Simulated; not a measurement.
**GaN₂ (quartet): CAM-B3LYP, wB97M-V, B2PLYP, RPA-PBE over vertical spin and charge gaps and displaced geometries, cc-pVDZ**

How well do these functionals follow the top wave-function level for GaN₂ (quartet) over vertical spin and charge gaps and displaced geometries?

Method: cc-pVDZ, all electrons in the functionals, frozen cores in the correlation of double hybrids and RPA; program: unnamed code, Gaussian basis.

The runs, in order: CAM-B3LYP, wB97M-V, B2PLYP, RPA-PBE, at charge 0, quartet; charge 0, doublet; charge 0, sextet; charge 1, triplet; charge 1, quintet; displaced geometry v1; displaced geometry v2 (not every functional at every point).

44 further runs of the same task are left out: 16 for a known fault of the program, 12 that didn't finish, 16 set aside as unsound or not needed.

## Step 1: The system

The geometry is a PBE0/def2-TZVP stationary point (not a proven minimum). No spin-orbit coupling is included. The filled d shell of Ga may be among the frozen orbitals whatever the setting's name suggests; the logs give the count.

3 atoms, charge 0, spin multiplicity 4.

Atoms are counted from 1 here; the program's logs count them from 0.

Bond lengths: N1–Ga2 1.807 Å, Ga2–N3 1.807 Å. Angles: N1–Ga2–N3 180.0°.

No dispersion term is added; wB97M-V holds VV10 nonlocal correlation.

The geometry shown and the zero of energy belong to the point charge 0, quartet. The yardstick, UCCSD(T), and other wave-function levels (R restricted, U unrestricted, valence and pair active spaces) come from earlier runs.

## Step 2: CAM-B3LYP, charge 0, quartet

The input, in.yaml:

```yaml
crystal:
  periodic: [false, false, false]
  atoms:
    - {symbol: N, position_ang: [0.000000, 0.000000, 1.806600]}
    - {symbol: Ga, position_ang: [0.000000, 0.000000, 0.000000]}
    - {symbol: N, position_ang: [0.000000, 0.000000, -1.806600]}
basis:
  gaussian: {orbitals: cc-pVDZ}
magnetization: {spin_polarized: true, initial_magnetization: 3}
hamiltonian: {xc: {name: CAM-B3LYP}}
```

Launch:

```bash
$ dft run in.yaml --threads 1 --pin off --events-out ev --progress --plain --max-ram 2393MiB
```

Log, cut to the lines that bear on the results:

```text
Functional definition: CAM-B3LYP
  name "CAM-B3LYP"
  cite "Yanai, Tew & Handy, Chem. Phys. Lett. 393, 51 (2004) doi:10.1016/j.cplett.2004.06.011"
  cite "Iikura, Tsuneda, Yanai & Hirao, J. Chem. Phys. 115, 3540 (2001) doi:10.1063/1.1383587"
  cite "Becke, Phys. Rev. A 38, 3098 (1988) doi:10.1103/PhysRevA.38.3098"
  cite "Lee, Yang & Parr, Phys. Rev. B 37, 785 (1988) doi:10.1103/PhysRevB.37.785"
  cite "Vosko, Wilk & Nusair, Can. J. Phys. 58, 1200 (1980) doi:10.1139/p80-159"
[...]
  # Exact exchange under (alpha + beta erf(omega r))/r, Becke's under what is left of 1/r.
[...]
596 factors; integrals over basis functions are off by at most 2.9e-4 eV
146 factors; integrals over basis functions are off by at most 1.8e-5 eV
[...]
mean field -55352.12491500 eV, -2034.1530716083 hartree, gradient 2.3e-5 eV, S^2 3.899151; 2 other end points of the search recorded, 0 dependent functions left out
reference -55352.12501022 eV, -2034.1530751076 hartree; 24, 21 occupied and 31, 34 virtual orbitals, 596 factors
Total energy: -55352.12501022 eV, -2034.1530751076 hartree
```

It took 3.3 s on 1 thread of Arm Neoverse V1, shared host.

From the report: ⟨S²⟩ of the determinant 3.899 (pure quartet: 3.75).

## Step 3: CAM-B3LYP, charge 0, sextet

in.yaml, as its differences from that of step 2:

```diff
@@ -8,3 +8,3 @@
   gaussian: {orbitals: cc-pVDZ}
-magnetization: {spin_polarized: true, initial_magnetization: 3}
+magnetization: {spin_polarized: true, initial_magnetization: 5}
 hamiltonian: {xc: {name: CAM-B3LYP}}
```

Same command.

Log, cut to the lines that bear on the results:

```text
Functional definition: CAM-B3LYP
  name "CAM-B3LYP"
  cite "Yanai, Tew & Handy, Chem. Phys. Lett. 393, 51 (2004) doi:10.1016/j.cplett.2004.06.011"
  cite "Iikura, Tsuneda, Yanai & Hirao, J. Chem. Phys. 115, 3540 (2001) doi:10.1063/1.1383587"
  cite "Becke, Phys. Rev. A 38, 3098 (1988) doi:10.1103/PhysRevA.38.3098"
  cite "Lee, Yang & Parr, Phys. Rev. B 37, 785 (1988) doi:10.1103/PhysRevB.37.785"
[...]
596 factors; integrals over basis functions are off by at most 2.9e-4 eV
146 factors; integrals over basis functions are off by at most 1.8e-5 eV
[...]
mean field -55349.65665263 eV, -2034.0623646394 hartree, gradient 1.7e-5 eV, S^2 8.760401; 2 other end points of the search recorded, 0 dependent functions left out
reference -55349.65674459 eV, -2034.0623680190 hartree; 25, 20 occupied and 30, 35 virtual orbitals, 596 factors
Total energy: -55349.65674459 eV, -2034.0623680190 hartree
```

It took 2.8 s on 1 thread of Arm Neoverse V1, shared host.

From the report: ⟨S²⟩ of the determinant 8.760 (pure sextet: 8.75).

From charge 0, quartet: +56.9 kcal/mol.

## Step 4: CAM-B3LYP, charge 1, triplet

in.yaml, as its differences from that of step 3:

```diff
@@ -8,3 +8,4 @@
   gaussian: {orbitals: cc-pVDZ}
-magnetization: {spin_polarized: true, initial_magnetization: 5}
+total_charge: 1
+magnetization: {spin_polarized: true, initial_magnetization: 2}
 hamiltonian: {xc: {name: CAM-B3LYP}}
```

Launched as before.

Log, cut to the lines that bear on the results:

```text
Functional definition: CAM-B3LYP
  name "CAM-B3LYP"
  cite "Yanai, Tew & Handy, Chem. Phys. Lett. 393, 51 (2004) doi:10.1016/j.cplett.2004.06.011"
  cite "Iikura, Tsuneda, Yanai & Hirao, J. Chem. Phys. 115, 3540 (2001) doi:10.1063/1.1383587"
  cite "Becke, Phys. Rev. A 38, 3098 (1988) doi:10.1103/PhysRevA.38.3098"
  cite "Lee, Yang & Parr, Phys. Rev. B 37, 785 (1988) doi:10.1103/PhysRevB.37.785"
[...]
596 factors; integrals over basis functions are off by at most 2.9e-4 eV
146 factors; integrals over basis functions are off by at most 1.8e-5 eV
[...]
mean field -55342.84699157 eV, -2033.8121142113 hartree, gradient 1.8e-5 eV, S^2 2.993718; 9 other end points of the search recorded, 0 dependent functions left out
reference -55342.84708507 eV, -2033.8121176473 hartree; 23, 21 occupied and 32, 34 virtual orbitals, 596 factors
Total energy: -55342.84708507 eV, -2033.8121176473 hartree
```

It took 13 s on 1 thread of Arm Neoverse V1, shared host.

From the report: ⟨S²⟩ of the determinant 2.994 (pure triplet: 2.00). The determinant is far from a pure spin state, so its energy mixes those of several spin states (harmless only where they are near-degenerate, as at dissociation).

From charge 0, quartet: +214.0 kcal/mol.

## Step 5: CAM-B3LYP, displaced geometry v2

The input, in.yaml:

```yaml
crystal:
  periodic: [false, false, false]
  atoms:
    - {symbol: N, position_ang: [0.084376, 0.005225, 1.801598]}
    - {symbol: Ga, position_ang: [-0.080498, 0.013599, 0.006591]}
    - {symbol: N, position_ang: [-0.003878, -0.018825, -1.808189]}
basis:
  gaussian: {orbitals: cc-pVDZ}
magnetization: {spin_polarized: true, initial_magnetization: 3}
hamiltonian: {xc: {name: CAM-B3LYP}}
```

Same command.

Log, cut to the lines that bear on the results:

```text
Functional definition: CAM-B3LYP
  name "CAM-B3LYP"
  cite "Yanai, Tew & Handy, Chem. Phys. Lett. 393, 51 (2004) doi:10.1016/j.cplett.2004.06.011"
  cite "Iikura, Tsuneda, Yanai & Hirao, J. Chem. Phys. 115, 3540 (2001) doi:10.1063/1.1383587"
  cite "Becke, Phys. Rev. A 38, 3098 (1988) doi:10.1103/PhysRevA.38.3098"
  cite "Lee, Yang & Parr, Phys. Rev. B 37, 785 (1988) doi:10.1103/PhysRevB.37.785"
[...]
596 factors; integrals over basis functions are off by at most 2.9e-4 eV
144 factors; integrals over basis functions are off by at most 1.8e-5 eV
[...]
mean field -55352.11596085 eV, -2034.1527425497 hartree, gradient 8.5e-6 eV, S^2 3.905900; 6 other end points of the search recorded, 0 dependent functions left out
reference -55352.11605668 eV, -2034.1527460712 hartree; 24, 21 occupied and 31, 34 virtual orbitals, 596 factors
Total energy: -55352.11605668 eV, -2034.1527460712 hartree
```

Wall time 14 s (1 thread of Arm Neoverse V1, shared host).

From the report: ⟨S²⟩ of the determinant 3.906 (pure quartet: 3.75).

From charge 0, quartet: +0.2 kcal/mol.

## Step 6: wB97M-V, charge 0, quartet

The input, in.yaml:

```yaml
crystal:
  periodic: [false, false, false]
  atoms:
    - {symbol: N, position_ang: [0.000000, 0.000000, 1.806600]}
    - {symbol: Ga, position_ang: [0.000000, 0.000000, 0.000000]}
    - {symbol: N, position_ang: [0.000000, 0.000000, -1.806600]}
basis:
  gaussian: {orbitals: cc-pVDZ}
magnetization: {spin_polarized: true, initial_magnetization: 3}
hamiltonian: {xc: {name: wB97M-V}}
output: {orbitals: {seedname: orbitals}}
```

The command is unchanged.

Log, cut to the lines that bear on the results:

```text
Functional definition: wB97M-V
  name "wB97M-V"
  cite "Mardirossian & Head-Gordon, J. Chem. Phys. 144, 214110 (2016) doi:10.1063/1.4952647"
  cite "Becke, J. Chem. Phys. 107, 8554 (1997) doi:10.1063/1.475007"
  cite "Vydrov & Van Voorhis, J. Chem. Phys. 133, 244103 (2010) doi:10.1063/1.3521275"
  # Of w^i u^j: cxij and so on, Table III.
[...]
  gx(w, u) = 1 - cx + cx01*u + cx10*w
[...]
596 factors; integrals over basis functions are off by at most 2.9e-4 eV
140 factors; integrals over basis functions are off by at most 7.4e-6 eV
[...]
mean field -55346.51960181 eV, -2033.9470801481 hartree, gradient 1.4e-5 eV, S^2 3.902894; 3 other end points of the search recorded, 0 dependent functions left out
reference -55346.51963875 eV, -2033.9470815057 hartree; 24, 21 occupied and 31, 34 virtual orbitals, 596 factors
Total energy: -55346.51963875 eV, -2033.9470815057 hartree
```

Wall time 13 s (1 thread of Arm Neoverse V1, shared host).

From the report: ⟨S²⟩ of the determinant 3.903 (pure quartet: 3.75).

## Step 7: wB97M-V, charge 0, doublet

in.yaml, as its differences from that of step 6:

```diff
@@ -8,4 +8,4 @@
   gaussian: {orbitals: cc-pVDZ}
-magnetization: {spin_polarized: true, initial_magnetization: 3}
+magnetization: {spin_polarized: true, initial_magnetization: 1}
 hamiltonian: {xc: {name: wB97M-V}}
-output: {orbitals: {seedname: orbitals}}
+output: {forces: true, orbitals: {seedname: orbitals}}
```

Launched as before.

Log:

```text
Functional definition: wB97M-V
  name "wB97M-V"
  cite "Mardirossian & Head-Gordon, J. Chem. Phys. 144, 214110 (2016) doi:10.1063/1.4952647"
  cite "Becke, J. Chem. Phys. 107, 8554 (1997) doi:10.1063/1.475007"
  cite "Vydrov & Van Voorhis, J. Chem. Phys. 133, 244103 (2010) doi:10.1063/1.3521275"
  # Of w^i u^j: cxij and so on, Table III.
  parameter omega = 0.3/bohr
  parameter cx = 0.15
  parameter cx01 = 1.007
  parameter cx10 = 0.259
  parameter css00 = 0.443
  parameter css04 = -1.437
  parameter css10 = -4.535
  parameter css20 = -3.390
  parameter css43 = 4.278
  parameter cos00 = 1.000
  parameter cos10 = 1.358
  parameter cos20 = 2.924
  parameter cos21 = -8.812
  parameter cos60 = -1.390
  parameter cos61 = 9.142
  parameter b = 6.0
  parameter c = 0.01
  gx(w, u) = 1 - cx + cx01*u + cx10*w
  gss(w, u) = css00 + css04*u^4 + css10*w + css20*w^2 + css43*w^4*u^3
  gos(w, u) = cos00 + cos10*w + (cos20 + cos21*u)*w^2 + (cos60 + cos61*u)*w^6
  exchange = spin_sum(e_x_unif_sr(omega)*gx(b97_w, b97_u_x)) + cx*exact_x_sr(omega) + exact_x_lr(omega)
  correlation = spin_sum(e_c_pw_mod_same_spin*gss(b97_w, b97_u_same))
      + integral(e_c_pw_mod_opposite_spin*gos(b97_w_opposite, b97_u_opposite)) + vv10(b, c)
596 factors; integrals over basis functions are off by at most 2.9e-4 eV
140 factors; integrals over basis functions are off by at most 7.4e-6 eV
mean field evaluation 1: about -55340.9737 eV, gradient 2.2e1 eV
mean field evaluation 2: about -55340.5218 eV, gradient 2.7e1 eV
mean field evaluation 4: about -55344.2294 eV, gradient 8.0e-1 eV
mean field evaluation 8: about -55344.2675 eV, gradient 3.0e-1 eV
mean field evaluation 16: about -55344.2680 eV, gradient 3.4e-4 eV
mean field evaluation 32: about -55342.8919 eV, gradient 1.8e1 eV
mean field evaluation 64: about -55346.3168 eV, gradient 4.1e-1 eV
mean field evaluation 96: about -55344.4353 eV, gradient 1.1e0 eV
mean field evaluation 128: about -55345.5840 eV, gradient 6.3e-4 eV
mean field -55346.35636479 eV, -2033.9410812983 hartree, gradient 4.9e-5 eV, S^2 1.738656; 9 other end points of the search recorded, 0 dependent functions left out
the calculation of the forces begins
reference -55346.35640265 eV, -2033.9410826898 hartree; 23, 22 occupied and 32, 33 virtual orbitals, 596 factors
WARN: the results are in doubt because the forces break the atoms' symmetry
Total energy: -55346.35640265 eV, -2033.9410826898 hartree
Atom 0 at     0.000000     0.000000     1.806600 Å, force     0.000000    -0.000000    -1.517364 eV/Å
Atom 1 at     0.000000     0.000000     0.000000 Å, force     0.000000    -0.000000     3.293089 eV/Å
Atom 2 at     0.000000     0.000000    -1.806600 Å, force    -0.000000     0.000000    -1.775725 eV/Å
Dipole moment:     0.000000    -0.000000    -0.483090 e Å
In doubt: the forces break the atoms' symmetry
```

Wall time 55 s (1 thread of Arm Neoverse V1, shared host); peak memory 0.25 GiB.

From the report: ⟨S²⟩ of the determinant 1.739 (pure doublet: 0.75). The determinant is far from a pure spin state, so its energy mixes those of several spin states (harmless only where they are near-degenerate, as at dissociation). Mind the lines of doubt at the end of the log.

From charge 0, quartet: +3.8 kcal/mol.

## Step 8: wB97M-V, charge 0, sextet

in.yaml, as its differences from that of step 7:

```diff
@@ -8,4 +8,4 @@
   gaussian: {orbitals: cc-pVDZ}
-magnetization: {spin_polarized: true, initial_magnetization: 1}
+magnetization: {spin_polarized: true, initial_magnetization: 5}
 hamiltonian: {xc: {name: wB97M-V}}
-output: {forces: true, orbitals: {seedname: orbitals}}
+output: {orbitals: {seedname: orbitals}}
```

Launched as before.

Log, cut to the lines that bear on the results:

```text
Functional definition: wB97M-V
  name "wB97M-V"
  cite "Mardirossian & Head-Gordon, J. Chem. Phys. 144, 214110 (2016) doi:10.1063/1.4952647"
  cite "Becke, J. Chem. Phys. 107, 8554 (1997) doi:10.1063/1.475007"
  cite "Vydrov & Van Voorhis, J. Chem. Phys. 133, 244103 (2010) doi:10.1063/1.3521275"
  # Of w^i u^j: cxij and so on, Table III.
[...]
  gx(w, u) = 1 - cx + cx01*u + cx10*w
[...]
596 factors; integrals over basis functions are off by at most 2.9e-4 eV
140 factors; integrals over basis functions are off by at most 7.4e-6 eV
[...]
mean field -55344.11049567 eV, -2033.8585471306 hartree, gradient 1.4e-5 eV, S^2 8.760430; 2 other end points of the search recorded, 0 dependent functions left out
reference -55344.11053041 eV, -2033.8585484072 hartree; 25, 20 occupied and 30, 35 virtual orbitals, 596 factors
Total energy: -55344.11053041 eV, -2033.8585484072 hartree
```

Run time: 11 s. Hardware: 1 thread of Arm Neoverse V1, shared host.

From the report: ⟨S²⟩ of the determinant 8.760 (pure sextet: 8.75).

From charge 0, quartet: +55.6 kcal/mol.

## Step 9: wB97M-V, charge 1, triplet

in.yaml, as its differences from that of step 8:

```diff
@@ -8,3 +8,4 @@
   gaussian: {orbitals: cc-pVDZ}
-magnetization: {spin_polarized: true, initial_magnetization: 5}
+total_charge: 1
+magnetization: {spin_polarized: true, initial_magnetization: 2}
 hamiltonian: {xc: {name: wB97M-V}}
```

Launched as before.

Log, cut to the lines that bear on the results:

```text
Functional definition: wB97M-V
  name "wB97M-V"
  cite "Mardirossian & Head-Gordon, J. Chem. Phys. 144, 214110 (2016) doi:10.1063/1.4952647"
  cite "Becke, J. Chem. Phys. 107, 8554 (1997) doi:10.1063/1.475007"
  cite "Vydrov & Van Voorhis, J. Chem. Phys. 133, 244103 (2010) doi:10.1063/1.3521275"
  # Of w^i u^j: cxij and so on, Table III.
[...]
  gx(w, u) = 1 - cx + cx01*u + cx10*w
[...]
596 factors; integrals over basis functions are off by at most 2.9e-4 eV
140 factors; integrals over basis functions are off by at most 7.4e-6 eV
[...]
mean field -55337.24909374 eV, -2033.6063952602 hartree, gradient 1.4e-5 eV, S^2 2.997551; 7 other end points of the search recorded, 0 dependent functions left out
reference -55337.24913222 eV, -2033.6063966744 hartree; 23, 21 occupied and 32, 34 virtual orbitals, 596 factors
Total energy: -55337.24913222 eV, -2033.6063966744 hartree
```

Wall time 37 s (1 thread of Arm Neoverse V1, shared host).

From the report: ⟨S²⟩ of the determinant 2.998 (pure triplet: 2.00). The determinant is far from a pure spin state, so its energy mixes those of several spin states (harmless only where they are near-degenerate, as at dissociation).

From charge 0, quartet: +213.8 kcal/mol.

[end of part 1 of 3]
